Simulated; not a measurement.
# TiO2: Ga on a Ti site, part 2 of 3

What does Ga on a Ti site do to the electrons of TiO2 (C2/m host)? The defect is relaxed in a supercell and its densities are compared with the perfect crystal's.

DFT PBE, scalar-relativistic, plane waves, PAW. Earlier steps stand in the parts before.

**4. The neutral defect**

File input.yaml:

```yaml
crystal:
  lattice:
    - [0.0, -7.533873, 0.0]
    - [-4.225251, -1.883468, -6.328967]
    - [8.081903, -1.883468, -6.328967]
  atoms:
    - { symbol: Ga, position: [0.1760673054, 0.8444086846, 0.4507571164], spin: 0.2 }
    - { symbol: Ti, position: [0.67921324, 0.8361479647, 0.4469890511] }
    - { symbol: Ti, position: [0.4288836542, 0.3363448709, 0.9464640154] }
    - { symbol: Ti, position: [0.9304301258, 0.3355545909, 0.9466835407] }
    - { symbol: Ti, position: [0.1772416675, 0.5468044677, 0.7432829166] }
    - { symbol: Ti, position: [0.4252727346, 0.0426600206, 0.2465603427] }
    - { symbol: Ti, position: [0.6773625392, 0.5444258725, 0.7458179917] }
    - { symbol: Ti, position: [0.928099799, 0.0429734522, 0.2462909471] }
    - { symbol: Ti, position: [0.070639544, 0.6664359355, 0.0513532638] }
    - { symbol: Ti, position: [0.5708283262, 0.6664268226, 0.0511454085] }
    - { symbol: Ti, position: [0.3209297234, 0.1646914406, 0.5533586701] }
    - { symbol: Ti, position: [0.8204078554, 0.1640129827, 0.5546012834] }
    - { symbol: Ti, position: [0.0737451438, 0.9553611389, 0.7537757386] }
    - { symbol: Ti, position: [0.3247061343, 0.4510259143, 0.2528071639] }
    - { symbol: Ti, position: [0.5727547036, 0.9566389562, 0.7539488681] }
    - { symbol: Ti, position: [0.8226052708, 0.4539367077, 0.2569474614] }
    - { symbol: O, position: [0.0922071543, 0.7579153284, 0.8737753162] }
    - { symbol: O, position: [0.3449935983, 0.2535379031, 0.3736310326] }
    - { symbol: O, position: [0.5926544653, 0.7581420166, 0.8733578376] }
    - { symbol: O, position: [0.8410276399, 0.2569198407, 0.3748983813] }
    - { symbol: O, position: [0.1763686546, 0.0105929988, 0.2829091227], spin: 0.2 }
    - { symbol: O, position: [0.6772204456, 0.0065326139, 0.2853567158] }
    - { symbol: O, position: [0.4266734922, 0.5080593405, 0.7857370675] }
    - { symbol: O, position: [0.9267210996, 0.5073847328, 0.7859716493] }
    - { symbol: O, position: [0.0009255805, 0.8653301093, 0.1293935733] }
    - { symbol: O, position: [0.5025543981, 0.8642055127, 0.1297552538] }
    - { symbol: O, position: [0.2517304935, 0.365415153, 0.6299936156] }
    - { symbol: O, position: [0.7511122287, 0.3644170958, 0.6318402685] }
    - { symbol: O, position: [0.1562715592, 0.7428521625, 0.6288701453], spin: 0.2 }
    - { symbol: O, position: [0.4079060893, 0.2421526586, 0.1266636284] }
    - { symbol: O, position: [0.6580777388, 0.7419443049, 0.6274113312] }
    - { symbol: O, position: [0.9059107783, 0.2453244673, 0.1287280205] }
    - { symbol: O, position: [0.0868705099, 0.0909137684, 0.5632105071] }
    - { symbol: O, position: [0.3370567093, 0.5900785058, 0.0626347515] }
    - { symbol: O, position: [0.5871175061, 0.0895742247, 0.5632465319] }
    - { symbol: O, position: [0.8363926846, 0.591129879, 0.0647072995] }
    - { symbol: O, position: [0.2518878948, 0.631949507, 0.3599928164], spin: 0.41 }
    - { symbol: O, position: [0.74991262, 0.6327187951, 0.3691544329] }
    - { symbol: O, position: [0.4986386662, 0.1358639122, 0.8679990374] }
    - { symbol: O, position: [0.9994558721, 0.1350119598, 0.869183802] }
    - { symbol: O, position: [0.1629126361, 0.4089823352, 0.9392592818] }
    - { symbol: O, position: [0.4163235548, 0.9057995489, 0.4350305834], spin: 0.2 }
    - { symbol: O, position: [0.6634248527, 0.4094813525, 0.9380384365] }
    - { symbol: O, position: [0.9128085701, 0.9076296027, 0.4350199817], spin: 0.2 }
    - { symbol: O, position: [0.0727830553, 0.4934706607, 0.2193267562], spin: 0.16 }
    - { symbol: O, position: [0.5716593607, 0.4936550171, 0.219030976], spin: 0.16 }
    - { symbol: O, position: [0.3234034707, 0.9923531714, 0.7151619995] }
    - { symbol: O, position: [0.8230901157, 0.9928096649, 0.7154064084] }
magnetization:
  spin_polarized: true
basis:
  ecutwfc: 420
  fft_grid_basis: typed
kpoints:
  mp_grid: { grid: [2, 2, 1] }
hamiltonian:
  xc: pbe
  pseudopotentials: { kind: paw }
scf:
  occupations: { method: gaussian, width: 0.05 }
output:
  forces: true
  stress: false
  eigenvalues: true
  bader: true
  write_density: true
  volumetric_format: npy
  populations: true
```

Launch:

```sh
$ dft run input.yaml --threads 4 --pin off --max-ram 10240MiB --backend cpu --events-out ev --progress --plain --runs-dir out
```

The log of the run:

```text
Warning: RAYON_NUM_THREADS=4 ignored (pool sized by the plan → 4); use --threads N
[... 10 set-up lines as earlier in the session ...]
Crystal: 48 atoms, lattice volume = 586.825 Å³
Basis set: ecut = 420 eV, 11453 PW (Γ), exchange–correlation on 108×108×144 points (8 copies of the dense FFT grid, shifted against one another)
Bands: 242, of which v1, the nominal top of the filled ones, is band 193 counted from 1 (192 counted from 0)
[... 2 set-up lines as earlier in the session ...]
Magnetic group: BNS 1.1 (UNI 1), of the structure as read, at distance tolerance 8.4e-5 Å
k-points: 4
[... 7 set-up lines as earlier in the session ...]
Initial density: superposition of atomic densities (chi_scale 0.1, normalization cell, long waves kept (reshape's long-wave potential 0.11 eV rms))
Starting moments: Σ|m| = 1.73 μB on 8 of 48 sites
[... 2 set-up lines as earlier in the session ...]
SCF iter   1: F=—  HF=-59491.353478 eV  |F-HF|=—  |Δ(HF+E_count)|=         —  Δρ=3.60e-2 (↑3.31e-2 ↓3.60e-2)  dr2=3.55e1  dr2_m=3.28e-1  M=1.000 μB ∫|m|=1.402 μB  β_m=0.30  ethr=3.10e-3  ⟨swp⟩=5.0  Hψ=7265  notcnv=0  defer=6
Mixer restart at iter 1: flushing history
preconditioner: auto → Resta (q_TF=auto, 2.543 Å⁻¹)  ε∞=7.4  [insulator: Δε(μ)=0.435 eV  Ē_g=9.877 eV  σ=0.050 eV  W_gap=1.00  n_scr=158 (ndim 8)  ℏωp=25.0 eV  f_vac=0.047  D(μ)=0.00/eV (n_scr^D=0)  ε∞_Penn≈7.4]
spin=Collinear: Resta preconditioning applied to the charge; magnetization (m = ρ↑ − ρ↓) channel mixes plain (no charge-response kernel on spin).
SCF iter   2: F=—  HF=-59488.000914 eV  |F-HF|=—  |Δ(HF+E_count)|=    3.35e0  Δρ=2.34e-2 (↑2.08e-2 ↓2.34e-2)  dr2=1.35e1  dr2_m=2.06e-1  M=1.000 μB ∫|m|=1.318 μB  β_m=0.47  ethr=3.10e-3  ⟨swp⟩=2.9  Hψ=3179  notcnv=0  defer=344
SCF iter   3: F=—  HF=-59495.838532 eV  |F-HF|=—  |Δ(HF+E_count)|=    7.84e0  Δρ=1.11e-2 (↑1.05e-2 ↓1.11e-2)  dr2=3.31e0  dr2_m=2.44e-2  M=1.000 μB ∫|m|=1.271 μB  β_m=0.59  ethr=3.10e-3  ⟨swp⟩=2.0  Hψ=3062  notcnv=0  defer=330
SCF iter   4: F=—  HF=-59497.650081 eV  |F-HF|=—  |Δ(HF+E_count)|=    1.81e0  Δρ=6.58e-3 (↑6.44e-3 ↓6.58e-3)  dr2=1.16e0  dr2_m=4.71e-3  M=0.991 μB ∫|m|=1.239 μB  β_m=0.60  ethr=8.59e-4  ⟨swp⟩=2.0  Hψ=3062  notcnv=0  defer=330
SCF iter   5: F=—  HF=-59497.583948 eV  |F-HF|=—  |Δ(HF+E_count)|=   6.61e-2  Δρ=3.39e-3 (↑3.12e-3 ↓3.39e-3)  dr2=3.74e-1  dr2_m=3.24e-3  M=1.000 μB ∫|m|=1.252 μB  β_m=0.66  ethr=3.02e-4  ⟨swp⟩=3.0  Hψ=3164  notcnv=0  defer=310
SCF iter   6: F=—  HF=-59497.607708 eV  |F-HF|=—  |Δ(HF+E_count)|=   2.38e-2  Δρ=1.84e-3 (↑1.82e-3 ↓1.84e-3)  dr2=1.23e-1  dr2_m=4.53e-4  M=0.999 μB ∫|m|=1.259 μB  β_m=0.62  ethr=9.72e-5  ⟨swp⟩=2.0  Hψ=2876  notcnv=0  defer=310
SCF iter   7: F=—  HF=-59497.628382 eV  |F-HF|=—  |Δ(HF+E_count)|=   2.07e-2  Δρ=9.24e-4 (↑7.97e-4 ↓9.24e-4)  dr2=2.15e-2  dr2_m=1.60e-4  M=1.000 μB ∫|m|=1.263 μB  β_m=0.73  ethr=3.19e-5  ⟨swp⟩=2.0  Hψ=2739  notcnv=0  defer=310
SCF iter   8: F=—  HF=-59497.652892 eV  |F-HF|=—  |Δ(HF+E_count)|=   2.45e-2  Δρ=5.90e-4 (↑5.37e-4 ↓5.90e-4)  dr2=9.57e-3  dr2_m=1.55e-4  M=1.000 μB ∫|m|=1.264 μB  β_m=0.76  ethr=5.57e-6  ⟨swp⟩=2.0  Hψ=2926  notcnv=0  defer=310
SCF iter   9: F=—  HF=-59497.658370 eV  |F-HF|=—  |Δ(HF+E_count)|=   5.48e-3  Δρ=3.10e-4 (↑2.97e-4 ↓3.10e-4)  dr2=2.70e-3  dr2_m=1.94e-5  M=1.000 μB ∫|m|=1.262 μB  β_m=0.74  ethr=2.49e-6  ⟨swp⟩=2.0  Hψ=2831  notcnv=0  defer=310
[... 1 line left out ...]
SCF iter  11: F=—  HF=-59497.660125 eV  |F-HF|=—  |Δ(HF+E_count)|=   3.48e-4  Δρ=1.05e-4 (↑6.95e-5 ↓1.05e-4)  dr2=1.56e-4  dr2_m=1.08e-5  M=1.000 μB ∫|m|=1.261 μB  β_m=0.80  ethr=1.83e-7  ⟨swp⟩=2.0  Hψ=2778  notcnv=0  defer=310
SCF iter  12: F=—  HF=-59497.660301 eV  |F-HF|=—  |Δ(HF+E_count)|=   1.75e-4  Δρ=7.22e-5 (↑6.00e-5 ↓7.22e-5)  dr2=9.17e-5  dr2_m=4.34e-6  M=1.000 μB ∫|m|=1.260 μB  β_m=0.81  ethr=4.05e-8  ⟨swp⟩=2.0  Hψ=2917  notcnv=0  defer=310
SCF iter  13: F=—  HF=-59497.660475 eV  |F-HF|=—  |Δ(HF+E_count)|=   1.74e-4  Δρ=3.25e-5 (↑3.25e-5 ↓3.12e-5)  dr2=2.87e-5  dr2_m=1.50e-7  M=1.000 μB ∫|m|=1.261 μB  β_m=0.76  ethr=2.38e-8  ⟨swp⟩=2.0  Hψ=2898  notcnv=0  defer=310
SCF iter  14: F=—  HF=-59497.660483 eV  |F-HF|=—  |Δ(HF+E_count)|=   8.28e-6  Δρ=1.75e-5 (↑1.39e-5 ↓1.75e-5)  dr2=5.63e-6  dr2_m=1.99e-7  M=1.000 μB ∫|m|=1.261 μB  β_m=0.73  ethr=7.45e-9  ⟨swp⟩=2.1  Hψ=2887  notcnv=0  defer=309
SCF iter  15: F=—  HF=-59497.660485 eV  |F-HF|=—  |Δ(HF+E_count)|=   1.69e-6  Δρ=1.12e-5 (↑6.78e-6 ↓1.12e-5)  dr2=1.51e-6  dr2_m=1.62e-7  M=1.000 μB ∫|m|=1.261 μB  β_m=0.87  ethr=1.46e-9  ⟨swp⟩=2.0  Hψ=2804  notcnv=0  defer=309
SCF iter  16: F=—  HF=-59497.660486 eV  |F-HF|=—  |Δ(HF+E_count)|=   8.60e-7  Δρ=6.41e-6 (↑5.76e-6 ↓6.41e-6)  dr2=9.51e-7  dr2_m=1.35e-8  M=1.000 μB ∫|m|=1.261 μB  β_m=0.84  ethr=3.93e-10  ⟨swp⟩=2.0  Hψ=2930  notcnv=0  defer=309
SCF iter  17: F=—  HF=-59497.660486 eV  |F-HF|=—  |Δ(HF+E_count)|=   2.41e-7  Δρ=5.66e-6 (↑4.92e-6 ↓5.66e-6)  dr2=7.13e-7  dr2_m=7.20e-9  M=1.000 μB ∫|m|=1.261 μB  β_m=0.68  ethr=2.47e-10  ⟨swp⟩=2.0  Hψ=2952  notcnv=0  defer=309
SCF iter  18: F=—  HF=-59497.660486 eV  |F-HF|=—  |Δ(HF+E_count)|=   4.26e-8  Δρ=4.18e-6 (↑1.61e-6 ↓4.18e-6)  dr2=1.60e-7  dr2_m=1.62e-8  M=1.000 μB ∫|m|=1.261 μB  β_m=0.64  ethr=1.85e-10  ⟨swp⟩=2.0  Hψ=2796  notcnv=0  defer=309
SCF iter  19: F=—  HF=-59497.660486 eV  |F-HF|=—  |Δ(HF+E_count)|=   1.22e-8  Δρ=1.73e-6 (↑5.72e-7 ↓1.73e-6)  dr2=2.77e-8  dr2_m=3.50e-9  M=1.000 μB ∫|m|=1.261 μB  β_m=0.82  ethr=2.60e-11  ⟨swp⟩=10.2  Hψ=7436  notcnv=0
SCF iter  20: F=-59497.660486 eV  HF=-59497.660486 eV  |F-HF|=1.99e-9  |Δ(HF+E_count)|=   1.29e-8  Δρ=6.17e-7 (↑5.34e-7 ↓6.17e-7)  dr2=8.35e-9  dr2_m=1.03e-10  M=1.000 μB ∫|m|=1.261 μB  ethr=7.20e-12  ⟨swp⟩=3.0  Hψ=4371  notcnv=0
SCF 1 converged in 20 iterations: F = -59497.660486 eV  dr2 = 8.35e-9
SCF converged after 20 iterations
Magnetization: 1.0000 μB (193.0000 up, 192.0000 down)
Absolute magnetization: 1.2611 μB (∫|ρ↑−ρ↓|, with the PAW one-centre terms)
Spin contamination: 0.0081 ħ² per cell (⟨S²⟩ above its minimum at these occupations)
Per-site moments (μB) at R_I (Å): [(-0.0009125038241327212, 0.7945156234259391), (-0.005540193643179091, 0.7404256297146071), (-3.7637187521059226e-5, 0.7335218375063762), (-0.00023044736090165489, 0.7315883992107102), (-0.000432049487148278, 0.7538771514498839), (-0.0020359398227159675, 0.7748826494133281), (-0.00026042806624847713, 0.7673209658926327), (-0.002362834790196306, 0.7731211514643764), (-0.0026844156277689205, 0.7281485567144169), (-0.0029114605476419715, 0.7262890258525193), (-0.0002029163262582602, 0.7302223978166876), (-0.00014997318912718732, 0.7306313071383348), (-0.0002537748844418803, 0.77116686667495), (-0.03783122801542664, 0.7533421563719482), (-0.0003922841012099728, 0.7686570262111418), (-0.012077346328908915, 0.7622491472074582), (0.0007842264130614536, 0.77116686667495), (0.006608100146641458, 0.773361921436862), (0.001026574482367449, 0.7721647882212507), (0.0038620427253352654, 0.764993630150882), (0.003303667404241124, 0.7903693560599777), (0.0046465500486012334, 0.8014270177912511), (0.0014759067430807726, 0.8008401284873699), (0.002839440412038071, 0.8023212009228249), (0.007919166437636868, 0.7281485567144169), (0.007513311241363744, 0.7262890258525193), (0.0023836426229778686, 0.7302223978166876), (0.001876109702786384, 0.7306313071383348), (-0.00011423463766107397, 0.7538771514498839), (0.005543707258886502, 0.7757983472932998), (0.0008604709679037624, 0.7673209658926327), (0.021873936904022694, 0.7768221350208393), (0.0005561037929312513, 0.8110059467925964), (0.0008543347547436282, 0.8133851147075664), (0.0046309637682469, 0.8105590674848396), (0.00934960540158768, 0.812032291983085), (0.40576745700469613, 0.7533421563719482), (0.04809005791277674, 0.7404256297146071), (0.0025306957144310568, 0.7335218375063762), (0.0014102435062690625, 0.7315883992107102), (0.0048833244976695025, 0.8073046266640884), (0.035749170123782134, 0.8030756473920223), (0.0045093197234449016, 0.812303942084444), (0.03470499483685853, 0.8046542072649688), (0.15954984029381594, 0.798172575880252), (0.15665195759160044, 0.796912248985842), (0.0014331884296274952, 0.7983511661069096), (0.0015804566956486503, 0.799438684108379)]
Free energy (F): -59497.660486 eV
Harris-Foulkes:  -59497.660486 eV  (|F-HF|=1.99e-9)
Internal energy: -59497.660437 eV  (E = F + TS)
E sigma→0 (E₀):  -59497.660461 eV
Entropy (-TS):   -0.000049 eV (-0.001 meV/atom)
Fermi energy:    6.176841 eV
--- Per-component energies (eV) ---
  E_band       = -3840.045049
  E_kinetic    = 9793.517827
  E_local      = -32914.641910  (includes V_loc(G=0)·N_el)
  E_nonlocal   = 2009.353081
  E_hartree    = 13126.469447
  E_xc         = -3899.380428
  E_vxc        = -4909.140002  (∫ρ·V_xc dr)
  E_paw        = -22731.776756  (= ΣΔE_a)
  E_vpaw       = -4072.156780  (= ΣTr[D̂ρ^β])
  E_aug_tail   = 0.080177  (compensation charges beyond the density's cutoff)
  E_ewald      = -24881.281875
  E_smearing   = -0.000049  (= −TS)
  E_closure    = 0.000000  (closes the sum)
  Σ components = -59497.660486   (vs F -59497.660486, Δ=0.00e0)
--- Forces (eV/Å), atoms counted from 1 ---
  atom   1  Ga     0.00490977     0.01092632     0.01406481
  atom   2  Ti    -0.01914568     0.00565217     0.00930173
  atom   3  Ti    -0.00162558     0.00396408     0.01043822
  atom   4  Ti     0.01435849     0.00005012     0.00102374
  atom   5  Ti    -0.02974219     0.00193260     0.00259598
  atom   6  Ti     0.03191197    -0.00666581     0.00811861
  atom   7  Ti    -0.01325909     0.00161870    -0.00459916
  atom   8  Ti     0.01091957    -0.00439086    -0.00651450
  atom   9  Ti     0.01528727    -0.00255376    -0.00716193
  atom  10  Ti     0.01910801     0.00003814    -0.01066535
  atom  11  Ti     0.00065423    -0.00226260    -0.00114581
  atom  12  Ti     0.00238518    -0.00059366     0.00004669
  atom  13  Ti     0.00813090     0.00265603     0.00195212
  atom  14  Ti     0.00675127    -0.00562257     0.03625585
  atom  15  Ti     0.00052625    -0.00656591     0.00110061
  atom  16  Ti    -0.00105501     0.00353173    -0.01507919
  atom  17  O      0.00091559    -0.00105725     0.00459940
  atom  18  O     -0.00656961     0.00239939    -0.01514787
  atom  19  O     -0.00225438    -0.00027508     0.00529454
  atom  20  O     -0.00324000    -0.00020169    -0.00173576
  atom  21  O     -0.00231726     0.00164210    -0.00045372
  atom  22  O     -0.00163942     0.00614782     0.00114735
  atom  23  O      0.00285693    -0.00601315     0.00655799
  atom  24  O      0.00203454     0.00257990     0.00015563
  atom  25  O      0.00152925     0.00107748     0.00795204
  atom  26  O     -0.00892424     0.00063853     0.00365700
  atom  27  O      0.00674669     0.00212276     0.00295258
  atom  28  O      0.00207202    -0.00214461     0.00523054
  atom  29  O      0.01405722    -0.00131379     0.00607217
  atom  30  O     -0.00906227    -0.00030525    -0.01664848
  atom  31  O      0.00129047    -0.00014668    -0.00236749
  atom  32  O     -0.00920867     0.00088900     0.01639438
  atom  33  O     -0.00618880     0.01861902     0.01091526
  atom  34  O     -0.00270404    -0.00111374     0.00176316
  atom  35  O     -0.00441613     0.01643540    -0.00547839
  atom  36  O      0.00153028    -0.00529637     0.00362508
  atom  37  O      0.00396778     0.00268557    -0.04090853
  atom  38  O      0.00725339    -0.00209197     0.00411723
  atom  39  O      0.00146287    -0.00013433    -0.00848407
  atom  40  O     -0.00795644    -0.00001339    -0.00608560
  atom  41  O      0.00258954     0.00496351     0.00003218
  atom  42  O     -0.00690764    -0.01495122    -0.00290752
  atom  43  O      0.00303521    -0.00166542    -0.00492032
  atom  44  O     -0.00405387    -0.01311638    -0.00284497
  atom  45  O     -0.00910139    -0.00048867    -0.00293500
  atom  46  O     -0.00932895     0.00371821    -0.00216600
  atom  47  O     -0.00510553    -0.00978465    -0.00292188
  atom  48  O     -0.00249136    -0.00552306    -0.00418046
  max |Σ_I F_I| component: 1.29e-5 eV/Å
--- Band table (eV; the first three rows and the last of 8) ---
[... 4 lines left out ...]
--- Löwdin populations: 48 sites ---
  site symbol       q [e]    m [muB]
     0     Ga     12.0655    -0.0107
     1     Ti     10.6380    -0.0112
     2     Ti     10.6555    -0.0004
     3     Ti     10.6555    -0.0006
     4     Ti     10.6354    -0.0008
     5     Ti     10.6165    -0.0042
     6     Ti     10.6391    -0.0006
     7     Ti     10.6159    -0.0047
     8     Ti     10.6551    -0.0059
     9     Ti     10.6575    -0.0064
    10     Ti     10.6412    -0.0004
    11     Ti     10.6415    -0.0004
    12     Ti     10.6212    -0.0005
    13     Ti     10.6569    -0.0766
    14     Ti     10.6383    -0.0007
    15     Ti     10.6428    -0.0246
    16      O      6.6340     0.0008
    17      O      6.6425     0.0076
    18      O      6.6379     0.0011
    19      O      6.6358     0.0044
    20      O      6.6329     0.0042
    21      O      6.6540     0.0054
    22      O      6.6563     0.0017
    23      O      6.6556     0.0034
    24      O      6.5318     0.0108
    25      O      6.5316     0.0103
    26      O      6.5389     0.0030
    27      O      6.5375     0.0024
    28      O      6.6202     0.0000
    29      O      6.6532     0.0054
    30      O      6.6428     0.0010
    31      O      6.6522     0.0253
    32      O      6.6745     0.0006
    33      O      6.7123     0.0011
    34      O      6.7018     0.0050
    35      O      6.7112     0.0107
    36      O      6.4425     0.5145
    37      O      6.5307     0.0625
    38      O      6.5413     0.0032
    39      O      6.5435     0.0018
    40      O      6.7114     0.0053
    41      O      6.6889     0.0412
    42      O      6.7126     0.0049
    43      O      6.6892     0.0399
    44      O      6.6140     0.1878
    45      O      6.6134     0.1847
    46      O      6.6503     0.0017
    47      O      6.6499     0.0018
  spilling = 0.003323 (of n_electrons = 385.000000)
--- Bader charges: 48 sites ---
  site symbol  charge [e]  shift [e]    m [muB]
     0     Ga      1.9447     0.0111    -0.0033
     1     Ti      2.2537     0.0053    -0.0079
     2     Ti      2.2512     0.0054     0.0000
     3     Ti      2.2486     0.0055    -0.0002
     4     Ti      2.2580     0.0048    -0.0006
     5     Ti      2.2697     0.0042    -0.0029
     6     Ti      2.2639     0.0044    -0.0003
     7     Ti      2.2676     0.0043    -0.0032
     8     Ti      2.2464     0.0057    -0.0039
     9     Ti      2.2447     0.0058    -0.0042
    10     Ti      2.2469     0.0057     0.0000
    11     Ti      2.2481     0.0057     0.0000
    12     Ti      2.2688     0.0043    -0.0003
    13     Ti      2.2548     0.0051    -0.0549
    14     Ti      2.2659     0.0044    -0.0005
    15     Ti      2.2647     0.0048    -0.0168
    16      O     -1.1364     0.0024     0.0008
    17      O     -1.1430     0.0023     0.0062
    18      O     -1.1391     0.0024     0.0011
    19      O     -1.1358     0.0025     0.0039
    20      O     -1.1374     0.0032     0.0034
    21      O     -1.1372     0.0017     0.0048
    22      O     -1.1421     0.0018     0.0016
    23      O     -1.1414     0.0018     0.0031
    24      O     -1.0196     0.0047     0.0095
    25      O     -1.0193     0.0047     0.0090
    26      O     -1.0284     0.0046     0.0027
    27      O     -1.0260     0.0046     0.0022
    28      O     -1.1471     0.0047    -0.0003
    29      O     -1.1497     0.0022     0.0059
    30      O     -1.1404     0.0023     0.0008
    31      O     -1.1426     0.0021     0.0254
    32      O     -1.2013     0.0014     0.0006
    33      O     -1.2098     0.0012     0.0001
    34      O     -1.2054     0.0012     0.0051
    35      O     -1.2051     0.0012     0.0101
    36      O     -0.8719     0.0047     0.4925
    37      O     -1.0114     0.0045     0.0577
    38      O     -1.0269     0.0045     0.0030
    39      O     -1.0283     0.0045     0.0018
    40      O     -1.2080     0.0012     0.0055
    41      O     -1.2034     0.0030     0.0395
    42      O     -1.2092     0.0012     0.0050
    43      O     -1.2035     0.0029     0.0382
    44      O     -1.0753     0.0016     0.1799
    45      O     -1.0758     0.0016     0.1767
    46      O     -1.1385     0.0019     0.0016
    47      O     -1.1383     0.0019     0.0018
  estimated error of the sums over rays = 6.0e-4 e
```

It took 100 s on 4 threads of AMD EPYC 9R45 (Zen 5), shared host; peak memory 3.1 GiB.

Spin density, up less down.

Spin density, up less down in a lattice plane of the grid's cell (edges 7.84 and 10.44 Å, at 0.163 of the third edge), which holds Ga and Ti and O.

Ten even steps from '0' (-5.61 × 10⁻³ e/Å³) to '9' (230.59 × 10⁻³ e/Å³):
```
000000000000000000
000000000000000000
000000000000000000
000000000000000000
000000000000000000
000000000000000000
000000000000000000
000000000000000000
000000000000000000
000000000000000000
000000000000000000
000000000015500000
000000000017910000
000000000001100000
000000000000000000
000000001000000000
000000000000000000
000000000000000000
000000000000000000
000000000000000000
```
Columns run along the first of these edges and rows up along the second, over one cell in 18 and 20 even steps from the bottom left corner. Atoms in the plane (fractional): Ga at (0.84, 0.45), Ti at (0.55, 0.74), O at (0.01, 0.28), O at (0.74, 0.63), O at (0.41, 0.94).

> How large is the moment, and where does it sit?

- The supercell carries 1.0 μB.
- The unpaired spin is localised: about 55 % lies on the atoms within 3.2 Å of the site, which are 20 % of all atoms; mostly on one O atom 1.9 Å from the site (50 %) and two O atoms 4.1 Å from the site (35 % together).

Density of the defect cell less that of the perfect one in a lattice plane of the grid's cell (edges 7.84 and 10.44 Å, at 0.163 of the third edge), which holds Ga and Ti and O.

Values in e/Å³, 12 rows by 10 columns:
```
 0.00  0.00  0.00  0.01 -0.17 -0.08  0.00  0.00  0.02  0.00
 0.00  0.00  0.00  0.00 -0.02 -0.05 -0.01 -0.05  0.01  0.00
 0.05  0.00  0.00  0.00 -0.01 -0.21  0.19  0.01  0.00  0.07
 0.01  0.00  0.00 -0.01 -0.02  0.01  0.08  0.21  0.11  0.02
-0.03  0.03  0.01  0.00  0.00  0.00  0.00 -0.17 -0.21 -0.03
 0.02 -0.01  0.00  0.00  0.00  0.00 -0.02  0.01 -1.46 -0.31
 0.07 -0.01  0.00  0.00  0.00  0.00 -0.17 -0.24 -2.55 -0.75
-0.28  0.00  0.00  0.00  0.00  0.01  0.06  0.02  0.01  0.00
 0.21  0.10  0.00  0.00  0.01  0.07  0.01  0.00  0.00 -0.01
 0.01  0.01  0.00  0.00 -0.05 -0.08 -0.01  0.00  0.00  0.00
 0.00  0.00  0.00  0.00  0.00 -0.01 -0.10  0.00  0.00  0.00
 0.00  0.00  0.00  0.03  0.15  0.01  0.00  0.08  0.00  0.00
```
Columns run along the first of these edges and rows up along the second, over one cell in 10 and 12 even steps from the bottom left corner. Atoms in the plane (fractional): Ga at (0.84, 0.45), Ti at (0.55, 0.74), O at (0.01, 0.28), O at (0.74, 0.63), O at (0.41, 0.94).

(Part 2 of 3 ends here.)
